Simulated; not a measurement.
# Pt2F: a trial structure relaxed

The task: take a trial cell of Pt2F to zero force and stress.

Computed with an electronic-structure code (DFT PBE, scalar-relativistic, plane waves, PAW, unless a step's input says otherwise).

## Step 1: Starting point

Symmetry: Fm-3m, No. 225, cubic system. The conventional cell has a = 5.560 Å, b = 5.560 Å, c = 5.560 Å, α = 90.00°, β = 90.00°, γ = 90.00°. Around Pt (site symmetry -43m) lie 4 F at 2.41 Å. F (site symmetry m-3m) has 8 Pt at 2.41 Å as nearest neighbours.

Structure file:

```
Pt F
1.0
     0.00000    2.78022    2.78022
     2.78022    0.00000    2.78022
     2.78022    2.78022    0.00000
Pt F
2 1
Direct
  0.25000 0.25000 0.25000
  0.75000 0.75000 0.75000
  0.00000 0.00000 0.00000
```

A structure generator made this guess: species swapped into a database cell of In2Pt (Fm-3m, No. 225), with Pt on the In sites and F on the Pt sites. Lengths come from tabulated atomic sizes and are only a guess.

## Step 2: The guess as it stands, on a coarse mesh

input.yaml

```yaml
crystal:
  lattice:
    - [0.0, 2.78021739, 2.78021739]
    - [2.78021739, 0.0, 2.78021739]
    - [2.78021739, 2.78021739, 0.0]
  atoms:
    - { symbol: Pt, position: [0.25, 0.25, 0.25] }
    - { symbol: Pt, position: [0.75, 0.75, 0.75] }
    - { symbol: F, position: [0.0, 0.0, 0.0] }
basis:
  ecutwfc: 420
kpoints:
  mp_grid: { grid: [6, 6, 6] }
hamiltonian:
  xc: pbe
scf:
  occupations: { method: gaussian, width: 0.1 }
  lower_state_search: "off"
output:
  forces: true
  stress: true
  eigenvalues: true
```

Run with:

```sh
dft run input.yaml --threads 1 --pin off --max-ram 2048MiB --backend cpu --events-out ev --progress --plain --runs-dir out
```

What it wrote:

```text
[... 32 lines left out ...]
SCF 1 converged in 7 iterations: F = -25849.356005 eV  dr2 = 1.19e-8
SCF converged after 7 iterations
Free energy (F): -25849.356005 eV
Harris-Foulkes:  -25849.356005 eV  (|F-HF|=2.90e-9)
Internal energy: -25849.327003 eV  (E = F + TS)
E sigma→0 (E₀):  -25849.341504 eV
Entropy (-TS):   -0.029002 eV (-9.667 meV/atom)
Fermi energy:    16.543322 eV
--- Per-component energies (eV) ---
  E_band       = -426.509880
  E_kinetic    = 1483.354922
  E_local      = -4011.203176  (includes V_loc(G=0)·N_el)
  E_nonlocal   = 478.291856
  E_hartree    = 1485.736409
  E_xc         = -600.347944
  E_vxc        = -703.907726  (∫ρ·V_xc dr)
  E_paw        = -19109.656470  (= ΣΔE_a)
  E_vpaw       = -644.517930  (= ΣTr[D̂ρ^β])
  E_aug_tail   = 0.002332  (compensation charges beyond the density's cutoff)
  E_ewald      = -5575.504934
  E_smearing   = -0.029002  (= −TS)
  E_closure    = -0.000000  (closes the sum)
  Σ components = -25849.356005   (vs F -25849.356005, Δ=0.00e0)
--- Forces (eV/Å), atoms counted from 1 ---
  atom   1  Pt    -0.00000000     0.00000000    -0.00000000
  atom   2  Pt    -0.00000000     0.00000000    -0.00000000
  atom   3  F     -0.00000000    -0.00000000    -0.00000000
  max |Σ_I F_I| component: 6.48e-17 eV/Å
--- Stress (GPa, compression-positive) ---
       12.701238       0.000000      -0.000000
       -0.000000      12.701238       0.000000
       -0.000000      -0.000000      12.701238
  P = ⅓ Tr σ = 12.7012 GPa (127.012 kbar)
--- Band table (eV; the first three rows and the last of 16) ---
  k-point 0: bands = ["-81.0284", "-80.9963", "-35.3613", "-35.3613", "-35.3613", "-35.1648", "-35.1648", "-35.1648", "-7.5559", "9.3917", "9.3917", "9.3917", "11.0442", "11.8963", "11.8963", "15.3689", "15.3689", "15.3689", "16.5038", "16.5038", "16.5038", "17.8751", "17.8751", "24.7408", "24.7408", "24.7408"]
  k-point 1: bands = ["-81.0262", "-80.9984", "-35.3497", "-35.3486", "-35.3486", "-35.1799", "-35.1784", "-35.1784", "-7.5338", "9.1647", "9.5010", "9.5010", "12.0122", "12.1616", "12.1616", "14.7552", "15.2563", "15.2563", "16.4618", "16.4618", "16.6620", "17.1348", "17.1348", "22.3081", "25.6177", "25.6177"]
  k-point 2: bands = ["-81.0203", "-81.0043", "-35.3171", "-35.3135", "-35.3135", "-35.2193", "-35.2153", "-35.2153", "-7.4906", "9.1981", "9.7418", "9.7418", "12.9259", "12.9259", "13.7330", "14.1076", "14.9433", "14.9433", "15.6574", "15.6574", "16.2123", "16.4528", "16.4528", "19.4900", "27.0908", "27.0908"]
  k-point 15: bands = ["-81.0149", "-81.0096", "-35.4058", "-35.3924", "-35.3262", "-35.2057", "-35.1399", "-35.1302", "-7.4446", "9.0564", "9.8670", "10.2704", "12.7295", "12.7839", "12.8999", "14.5495", "14.5756", "15.1652", "15.4889", "15.7789", "16.2517", "16.7573", "20.0970", "20.8315", "21.3227", "22.2535"]
```

Run time: 2.3 s. Hardware: 1 thread of Arm Neoverse N1, shared host; peak memory 0.28 GiB.

From the probe: pressure 12.7 GPa, largest force 0.00 eV/Å, gap on this mesh none (metal). A guess like this is first relaxed loosely on the coarse mesh.

## Step 3: Rough relaxation on the coarse mesh

Changes to input.yaml since step 2:

```diff
@@ -22 +22,6 @@
   eigenvalues: true
+relax:
+  adjacent_minimum: "off"
+  f_tol: 0.04
+  max_steps: 70
+  cell: { stress_tol: 0.4 }
```

Run with:

```sh
dft run input.yaml --threads 1 --pin off --max-ram 2048MiB --backend cpu --events-out ev --progress --plain --runs-dir out
```

What it wrote:

```text
Warning: RAYON_NUM_THREADS=1 ignored (pool sized by the plan → 1); use --threads N
Engine: dft, aarch64-unknown-linux-gnu
Pseudopotentials: kind: paw
Pseudopotential: Pt, paw, valence charge 18, recommended cutoff 420 eV (normal), Pt.paw
Pseudopotential: F, paw, valence charge 7, recommended cutoff 420 eV (normal), F.paw
Functional definition: PBE
  parameter kappa = 0.804
  parameter beta = 0.06672455060314922
  exchange = pbe_x(kappa = kappa, mu = beta*pi^2/3)
  correlation = pbe_c(beta = beta)
Crystal: 3 atoms, lattice volume = 42.980 Å³
Basis set: ecut = 420 eV, 869 PW (Γ), exchange–correlation on 54×54×54 points (8 copies of the dense FFT grid, shifted against one another)
Bands: 26, of which v1, the nominal top of the filled ones, is band 22 counted from 1 (21 counted from 0)
Symmetry: 48 space group operations
Space group: Fm-3m (ITA 225), of the structure as read, at distance tolerance 3.5e-5 Å
k-points: 16 of 216
Non-local potential: Pt, projectors of the file, l = 0: 3, l = 1: 2, l = 2: 2, l = 3: 1
Non-local potential: F, projectors of the file, l = 0: 2, l = 1: 2, l = 2: 1
PAW form: soft (Blöchl's): semilocal exchange-correlation on the pseudo side does not see the compensation charge
PAW one-centre angular grid: Pt, 590 points (default); XC on 64 Gauss nodes
PAW one-centre angular grid: F, 110 points (default); XC on 64 Gauss nodes
Initial density: superposition of atomic densities (neutral atoms: chi_scale 0, normalization atom), corrected by the library's trained network
Initial wavefunctions: pseudopotential atomic-orbital guess
Functional: x = pbe(κ = 0.804, μ = 0.2195149727645171), c = pbe(β = 0.06672455060314922)
SCF iter   1: F=—  HF=-25849.358987 eV  |F-HF|=—  |Δ(HF+E_count)|=         —  Δρ=1.03e-2  dr2=3.94e-2  ethr=1.77e-3  ⟨swp⟩=5.0  Hψ=1501  notcnv=0
preconditioner: auto → Kerker (q_TF=auto, 2.729 Å⁻¹)  [metal: Δε(μ)=0.026 eV  Ē_g=9.377 eV  σ=0.100 eV  W_gap=0.15  n_scr=14 (ndim 8)  ℏωp=29.4 eV  f_vac=0.007  D(μ)=5.70/eV (n_scr^D=64)]
SCF iter   2: F=—  HF=-25849.356831 eV  |F-HF|=—  |Δ(HF+E_count)|=   2.16e-3  Δρ=3.97e-3  dr2=8.02e-3  ethr=9.16e-5  ⟨swp⟩=1.2  Hψ=548  notcnv=0
SCF iter   3: F=—  HF=-25849.356167 eV  |F-HF|=—  |Δ(HF+E_count)|=   6.64e-4  Δρ=9.54e-4  dr2=4.88e-4  ethr=1.87e-5  ⟨swp⟩=2.0  Hψ=489  notcnv=0
SCF iter   4: F=—  HF=-25849.356065 eV  |F-HF|=—  |Δ(HF+E_count)|=   1.02e-4  Δρ=1.68e-4  dr2=1.06e-5  ethr=1.14e-6  ⟨swp⟩=2.2  Hψ=559  notcnv=0
SCF iter   5: F=—  HF=-25849.356005 eV  |F-HF|=—  |Δ(HF+E_count)|=   5.93e-5  Δρ=4.44e-5  dr2=8.77e-7  ethr=2.45e-8  ⟨swp⟩=2.1  Hψ=624  notcnv=0
SCF iter   6: F=—  HF=-25849.356005 eV  |F-HF|=—  |Δ(HF+E_count)|=   6.35e-8  Δρ=1.29e-5  dr2=1.11e-7  ethr=2.33e-10  ⟨swp⟩=5.6  Hψ=1709  notcnv=0
SCF iter   7: F=-25849.356005 eV  HF=-25849.356005 eV  |F-HF|=2.91e-9  |Δ(HF+E_count)|=   4.39e-8  Δρ=5.18e-6  dr2=1.19e-8  ethr=2.33e-10  ⟨swp⟩=4.0  Hψ=1297  notcnv=0
SCF 1 converged in 7 iterations: F = -25849.356005 eV  dr2 = 1.19e-8
relax step   1: F+E_penalty+E_count = -25849.35600548 eV  Δ(F+E_penalty+E_count) = +0.000e0 eV  max|allowed force component| = 2.621e-17 eV/Å  Δτ_max = 0.0000 Å  P = +12.701 GPa  Ω = 42.980 Å³  (7 SCF iters, dr2 threshold 1.00e-7 eV, accepted)
Crystal: 3 atoms, lattice volume = 48.274 Å³
Basis set: ecut = 420 eV, 941 PW (Γ), exchange–correlation on 54×54×54 points (8 copies of the dense FFT grid, shifted against one another)
Initial density: handed on by an earlier stage of this run
Initial wavefunctions: those handed on with the density
iter 1 solved again at ethr=5.08e-4 eV; its pass at ethr=3.10e-3 eV (dr2=2.19e-1 eV) is discarded
SCF iter   1: F=—  HF=-25849.482639 eV  |F-HF|=—  |Δ(HF+E_count)|=         —  Δρ=1.76e-2  dr2=2.17e-1  ethr=5.08e-4  ⟨swp⟩=1.0  Hψ=2007  notcnv=0
preconditioner: auto → LDOS  [metal: Δε(μ)=0.044 eV  Ē_g=8.564 eV  σ=0.100 eV  W_gap=0.24  n_scr=14 (ndim 8)  ℏωp=27.8 eV  f_vac=0.012  D(μ)=6.88/eV (n_scr^D=112)  β→1.0]
SCF iter   2: F=—  HF=-25849.450497 eV  |F-HF|=—  |Δ(HF+E_count)|=   3.21e-2  Δρ=1.23e-2  dr2=7.98e-2  ethr=5.04e-4  ⟨swp⟩=1.0  Hψ=416  notcnv=0
SCF iter   3: F=—  HF=-25849.437889 eV  |F-HF|=—  |Δ(HF+E_count)|=   1.26e-2  Δρ=2.76e-3  dr2=3.91e-3  ethr=1.86e-4  ⟨swp⟩=1.6  Hψ=534  notcnv=0  defer=2
SCF iter   4: F=—  HF=-25849.437153 eV  |F-HF|=—  |Δ(HF+E_count)|=   7.36e-4  Δρ=9.04e-4  dr2=4.00e-4  ethr=9.09e-6  ⟨swp⟩=2.3  Hψ=680  notcnv=0  defer=2
SCF iter   5: F=—  HF=-25849.437035 eV  |F-HF|=—  |Δ(HF+E_count)|=   1.18e-4  Δρ=1.24e-4  dr2=4.88e-6  ethr=9.31e-7  ⟨swp⟩=2.2  Hψ=634  notcnv=0  defer=2
SCF iter   6: F=—  HF=-25849.437014 eV  |F-HF|=—  |Δ(HF+E_count)|=   2.08e-5  Δρ=2.40e-5  dr2=2.76e-7  ethr=6.98e-10  ⟨swp⟩=3.9  Hψ=1819  notcnv=0
SCF iter   7: F=-25849.437014 eV  HF=-25849.437014 eV  |F-HF|=5.60e-10  |Δ(HF+E_count)|=   1.93e-7  Δρ=1.52e-6  dr2=6.54e-10  ethr=6.43e-10  ⟨swp⟩=2.2  Hψ=1452  notcnv=0
SCF 2 converged in 7 iterations: F = -25849.437014 eV  dr2 = 6.54e-10
relax step   2: F+E_penalty+E_count = -25849.43701430 eV  Δ(F+E_penalty+E_count) = -8.101e-2 eV  max|allowed force component| = 1.210e-16 eV/Å  Δτ_max = 0.0000 Å  P = -5.263 GPa  Ω = 48.274 Å³  energy of the carried Pulay correction = -9.230e-3 eV  (7 SCF iters, dr2 threshold 3.00e-7 eV, accepted)
Crystal: 3 atoms, lattice volume = 46.593 Å³
iter 1 solved again at ethr=5.06e-5 eV; its pass at ethr=3.10e-3 eV (dr2=2.17e-2 eV) is discarded
SCF iter   1: F=—  HF=-25849.476433 eV  |F-HF|=—  |Δ(HF+E_count)|=         —  Δρ=5.72e-3  dr2=2.08e-2  ethr=5.06e-5  ⟨swp⟩=1.0  Hψ=1939  notcnv=0
preconditioner: auto → Kerker (q_TF=auto, 2.692 Å⁻¹)  [metal: Δε(μ)=0.020 eV  Ē_g=8.798 eV  σ=0.100 eV  W_gap=0.11  n_scr=14 (ndim 8)  ℏωp=28.3 eV  f_vac=0.010  D(μ)=6.93/eV (n_scr^D=112)]
SCF iter   2: F=—  HF=-25849.474020 eV  |F-HF|=—  |Δ(HF+E_count)|=   2.41e-3  Δρ=2.88e-3  dr2=6.86e-3  ethr=4.85e-5  ⟨swp⟩=1.0  Hψ=416  notcnv=0
SCF iter   3: F=—  HF=-25849.472523 eV  |F-HF|=—  |Δ(HF+E_count)|=   1.50e-3  Δρ=6.68e-4  dr2=4.67e-4  ethr=1.60e-5  ⟨swp⟩=1.1  Hψ=418  notcnv=0
SCF iter   4: F=—  HF=-25849.472383 eV  |F-HF|=—  |Δ(HF+E_count)|=   1.40e-4  Δρ=1.88e-4  dr2=2.01e-5  ethr=1.09e-6  ⟨swp⟩=1.8  Hψ=478  notcnv=0
SCF iter   5: F=—  HF=-25849.472349 eV  |F-HF|=—  |Δ(HF+E_count)|=   3.37e-5  Δρ=5.40e-5  dr2=1.81e-6  ethr=4.67e-8  ⟨swp⟩=2.2  Hψ=565  notcnv=0
SCF iter   6: F=-25849.472350 eV  HF=-25849.472350 eV  |F-HF|=1.42e-8  |Δ(HF+E_count)|=   1.21e-6  Δρ=1.35e-5  dr2=1.07e-7  ethr=6.98e-10  ⟨swp⟩=5.2  Hψ=1629  notcnv=0
SCF 3 converged in 6 iterations: F = -25849.472350 eV  dr2 = 1.07e-7
relax step   3: F+E_penalty+E_count = -25849.47235045 eV  Δ(F+E_penalty+E_count) = -3.534e-2 eV  max|allowed force component| = 4.626e-17 eV/Å  Δτ_max = 0.0000 Å  P = -0.785 GPa  Ω = 46.593 Å³  energy of the carried Pulay correction = -6.417e-3 eV  (6 SCF iters, dr2 threshold 3.00e-7 eV, accepted)
Crystal: 3 atoms, lattice volume = 46.338 Å³
Basis set: ecut = 420 eV, 893 PW (Γ), exchange–correlation on 54×54×54 points (8 copies of the dense FFT grid, shifted against one another)
iter 1 solved again at ethr=1.27e-6 eV; its pass at ethr=3.10e-3 eV (dr2=5.46e-4 eV) is discarded
SCF iter   1: F=—  HF=-25849.473563 eV  |F-HF|=—  |Δ(HF+E_count)|=         —  Δρ=8.75e-4  dr2=4.92e-4  ethr=1.27e-6  ⟨swp⟩=2.2  Hψ=1856  notcnv=0
preconditioner: auto → Kerker (q_TF=auto, 2.695 Å⁻¹)  [metal: Δε(μ)=0.014 eV  Ē_g=8.860 eV  σ=0.100 eV  W_gap=0.08  n_scr=14 (ndim 8)  ℏωp=28.3 eV  f_vac=0.008  D(μ)=6.79/eV (n_scr^D=112)]
SCF iter   2: F=—  HF=-25849.473509 eV  |F-HF|=—  |Δ(HF+E_count)|=   5.45e-5  Δρ=4.37e-4  dr2=1.61e-4  ethr=1.14e-6  ⟨swp⟩=1.1  Hψ=417  notcnv=0
SCF iter   3: F=—  HF=-25849.473434 eV  |F-HF|=—  |Δ(HF+E_count)|=   7.44e-5  Δρ=1.07e-4  dr2=1.21e-5  ethr=3.74e-7  ⟨swp⟩=1.1  Hψ=418  notcnv=0
SCF iter   4: F=—  HF=-25849.473431 eV  |F-HF|=—  |Δ(HF+E_count)|=   3.50e-6  Δρ=3.15e-5  dr2=5.69e-7  ethr=2.82e-8  ⟨swp⟩=1.2  Hψ=430  notcnv=0
iter 5 did not close the SCF: its close was put off for the readings that it lacked (scf_convergence_deferred on its scf_iter line)
SCF iter   5: F=-25849.473431 eV  HF=-25849.473431 eV  |F-HF|=2.30e-8  |Δ(HF+E_count)|=   8.56e-8  Δρ=8.82e-6  dr2=5.18e-8  ethr=1.32e-9  ⟨swp⟩=2.4  Hψ=581  notcnv=0
SCF iter   6: F=-25849.473431 eV  HF=-25849.473431 eV  |F-HF|=1.79e-9  |Δ(HF+E_count)|=   2.99e-8  Δρ=2.25e-6  dr2=2.29e-9  ethr=1.20e-10  ⟨swp⟩=2.0  Hψ=1198  notcnv=0
SCF 4 converged in 6 iterations: F = -25849.473431 eV  dr2 = 2.29e-9
relax step   4: F+E_penalty+E_count = -25849.47343109 eV  Δ(F+E_penalty+E_count) = -1.081e-3 eV  max|allowed force component| = 7.864e-17 eV/Å  Δτ_max = 0.0000 Å  P = -0.020 GPa  Ω = 46.338 Å³  energy of the carried Pulay correction = -5.980e-3 eV  (6 SCF iters, dr2 threshold 3.00e-7 eV, accepted)
Initial wavefunctions: pseudopotential atomic-orbital guess (no wavefunctions were taken with the density)
iter 1 solved again at ethr=1.48e-7 eV; its pass at ethr=3.10e-3 eV (dr2=6.37e-5 eV) is discarded
SCF iter   1: F=—  HF=-25849.482505 eV  |F-HF|=—  |Δ(HF+E_count)|=         —  Δρ=6.97e-4  dr2=3.76e-5  ethr=1.48e-7  ⟨swp⟩=3.0  Hψ=2603  notcnv=0
preconditioner: auto → Kerker (q_TF=auto, 2.695 Å⁻¹)  [metal: Δε(μ)=0.012 eV  Ē_g=8.864 eV  σ=0.100 eV  W_gap=0.07  n_scr=14 (ndim 8)  ℏωp=28.3 eV  f_vac=0.008  D(μ)=6.78/eV (n_scr^D=112)]
SCF iter   2: F=—  HF=-25849.482509 eV  |F-HF|=—  |Δ(HF+E_count)|=   4.19e-6  Δρ=3.12e-4  dr2=5.43e-6  ethr=8.75e-8  ⟨swp⟩=2.0  Hψ=537  notcnv=0
SCF iter   3: F=—  HF=-25849.482528 eV  |F-HF|=—  |Δ(HF+E_count)|=   1.86e-5  Δρ=5.84e-5  dr2=5.68e-7  ethr=1.26e-8  ⟨swp⟩=2.0  Hψ=613  notcnv=0
SCF iter   4: F=—  HF=-25849.482528 eV  |F-HF|=—  |Δ(HF+E_count)|=   6.74e-8  Δρ=3.06e-6  dr2=6.58e-9  ethr=1.32e-9  ⟨swp⟩=2.0  Hψ=468  notcnv=0
iter 5 did not close the SCF: its close was put off for the readings that it lacked (scf_convergence_deferred on its scf_iter line)
SCF iter   5: F=-25849.482528 eV  HF=-25849.482528 eV  |F-HF|=6.33e-10  |Δ(HF+E_count)|=   1.51e-9  Δρ=1.07e-6  dr2=1.24e-9  ethr=1.53e-11  ⟨swp⟩=1.3  Hψ=441  notcnv=0
SCF iter   6: F=-25849.482528 eV  HF=-25849.482528 eV  |F-HF|=2.18e-11  |Δ(HF+E_count)|=  2.55e-10  Δρ=3.34e-7  dr2=7.06e-11  ethr=2.88e-12  ⟨swp⟩=2.7  Hψ=1334  notcnv=0
SCF 5 converged in 6 iterations: F = -25849.482528 eV  dr2 = 7.06e-11
relax step   5: F+E_penalty+E_count = -25849.48252765 eV  Δ(F+E_penalty+E_count) = -9.097e-3 eV  max|allowed force component| = 7.556e-17 eV/Å  Δτ_max = 0.0000 Å  P = +0.336 GPa  Ω = 46.338 Å³  stress off target by 3.36e-1 GPa  SCF on the basis re-selected at this cell (its energy is not comparable with the rows above)  (6 SCF iters)
basis re-selected at this cell: Δ(F+E_penalty+E_count) = -9.097e-3 eV, ΔP = +0.356 GPa vs the last step (what re-selecting the basis moved, of the pressure what is left beyond the Pulay correction that the steps carried, after the strain that the cell walked since its last selection, with what the two solves' SCF thresholds leave and, on support functions, any second-order correction that the steps lacked; it is no measure of the basis error at this ecutwfc). This SCF's stress stands 3.36e-1 GPa from its target on what of the cell is left free (relax.cell.stress_tol is 4.00e-1 GPa) and its largest allowed force component is 7.56e-17 eV/Å (relax.f_tol is 4.00e-2 eV/Å): within both
SCF converged after 6 iterations
Free energy (F): -25849.482528 eV
Harris-Foulkes:  -25849.482528 eV  (|F-HF|=2.18e-11)
Internal energy: -25849.448616 eV  (E = F + TS)
E sigma→0 (E₀):  -25849.465572 eV
Entropy (-TS):   -0.033911 eV (-11.304 meV/atom)
Fermi energy:    14.775109 eV
--- Per-component energies (eV) ---
  E_band       = -490.284976
  E_kinetic    = 1478.321253
  E_local      = -4220.059872  (includes V_loc(G=0)·N_el)
  E_nonlocal   = 478.131963
  E_hartree    = 1559.073797
  E_xc         = -598.349097
  E_vxc        = -701.142546  (∫ρ·V_xc dr)
  E_paw        = -19109.130187  (= ΣΔE_a)
  E_vpaw       = -643.685960  (= ΣTr[D̂ρ^β])
  E_aug_tail   = 0.002364  (compensation charges beyond the density's cutoff)
  E_ewald      = -5437.438837
  E_smearing   = -0.033911  (= −TS)
  E_closure    = -0.000000  (closes the sum)
  Σ components = -25849.482528   (vs F -25849.482528, Δ=0.00e0)
--- Forces (eV/Å), atoms counted from 1 ---
  atom   1  Pt     0.00000000     0.00000000    -0.00000000
  atom   2  Pt    -0.00000000    -0.00000000     0.00000000
  atom   3  F     -0.00000000    -0.00000000     0.00000000
  max |Σ_I F_I| component: 2.31e-17 eV/Å
--- Stress (GPa, compression-positive) ---
        0.336058      -0.000000       0.000000
       -0.000000       0.336058      -0.000000
        0.000000      -0.000000       0.336058
  P = ⅓ Tr σ = 0.3361 GPa (3.361 kbar)
--- Band table (eV; the first three rows and the last of 16) ---
  k-point 0: bands = ["-82.6172", "-82.5952", "-36.9190", "-36.9190", "-36.9190", "-36.7705", "-36.7705", "-36.7705", "-8.7392", "8.3457", "8.3457", "8.3457", "9.6675", "10.6548", "10.6548", "13.7393", "13.7393", "13.7393", "14.7350", "14.7350", "14.7350", "15.9282", "15.9282", "22.7302", "22.7302", "22.7302"]
  k-point 1: bands = ["-82.6157", "-82.5967", "-36.9101", "-36.9093", "-36.9093", "-36.7816", "-36.7807", "-36.7807", "-8.7226", "8.0975", "8.4402", "8.4402", "10.5930", "10.8924", "10.8924", "13.2054", "13.6432", "13.6432", "14.6979", "14.6979", "14.8713", "15.2949", "15.2949", "20.3075", "23.5004", "23.5004"]
  k-point 2: bands = ["-82.6116", "-82.6007", "-36.8851", "-36.8827", "-36.8827", "-36.8111", "-36.8084", "-36.8084", "-8.6898", "8.1059", "8.6481", "8.6481", "11.5764", "11.5764", "12.2165", "12.6178", "13.3774", "13.3774", "13.9990", "13.9990", "14.4956", "14.6896", "14.6896", "17.5919", "24.8575", "24.8575"]
  k-point 15: bands = ["-82.6079", "-82.6043", "-36.9510", "-36.9415", "-36.8919", "-36.8014", "-36.7521", "-36.7450", "-8.6545", "7.9780", "8.7299", "9.1077", "11.3873", "11.4245", "11.5877", "13.0134", "13.0358", "13.5741", "13.8542", "14.0953", "14.5167", "14.9596", "18.2759", "18.6650", "19.1632", "20.3086"]
--- Relaxed structure (4 steps of the walk, 4 accepted, 1 SCFs on fresh bases) ---
  F+E_penalty+E_count = -25849.48252765 eV   max|allowed force component| = 7.556e-17 eV/Å   (the final SCF, on the basis selected at the relaxed cell)
  cell:  # Å, volume = 46.3378 Å³
    - [-2.165533164554118e-34, 2.8508119793802535, 2.8508119793802535]
    - [2.8508119793802535, 1.1018742071710207e-33, 2.8508119793802535]
    - [2.8508119793802535, 2.8508119793802535, -2.993531069326158e-34]
  atoms:
    - { symbol: Pt, position: [0.25, 0.25, 0.25] }
    - { symbol: Pt, position: [0.75, 0.75, 0.75] }
    - { symbol: F, position: [-1.3294092828000559e-33, 1.6052971871553415e-33, 6.571279465550481e-34] }
```

Run time: 11 s. Hardware: 1 thread of Arm Neoverse N1, shared host; peak memory 0.3 GiB.

Step by step:

| step | energy from step 1 (eV/cell) | largest force component (eV/Å) | pressure (GPa) | volume (Å³) |
| --- | --- | --- | --- | --- |
| 1 | 0.0000 | 0.0000 | 12.70 | 42.98 |
| 2 | -0.0810 | 0.0000 | -5.26 | 48.27 |
| 3 | -0.1163 | 0.0000 | -0.78 | 46.59 |
| 4 | -0.1174 | 0.0000 | -0.02 | 46.34 |
| 5 | -0.1265 | 0.0000 | 0.34 | 46.34 |

Step 1 is the start. Step 5 repeats the geometry before it on a plane-wave basis chosen anew for that cell, so its energy need not be comparable with the rows above.

Lengths and angles in the start's conventional setting:

|  | before | after | change |
| --- | --- | --- | --- |
| a (Å) | 5.560 | 5.702 | +2.5 % |
| b (Å) | 5.560 | 5.702 | +2.5 % |
| c (Å) | 5.560 | 5.702 | +2.5 % |
| volume (Å³/atom) | 14.33 | 15.45 | +7.8 % |
| shortest distance (Å) | 2.408 | 2.469 | +2.5 % |
| space group (0.01 Å) | Fm-3m | Fm-3m | same |

The run keeps the 48 symmetry operations of the start, so it could not have lowered the symmetry.

[end of part 1 of 2]
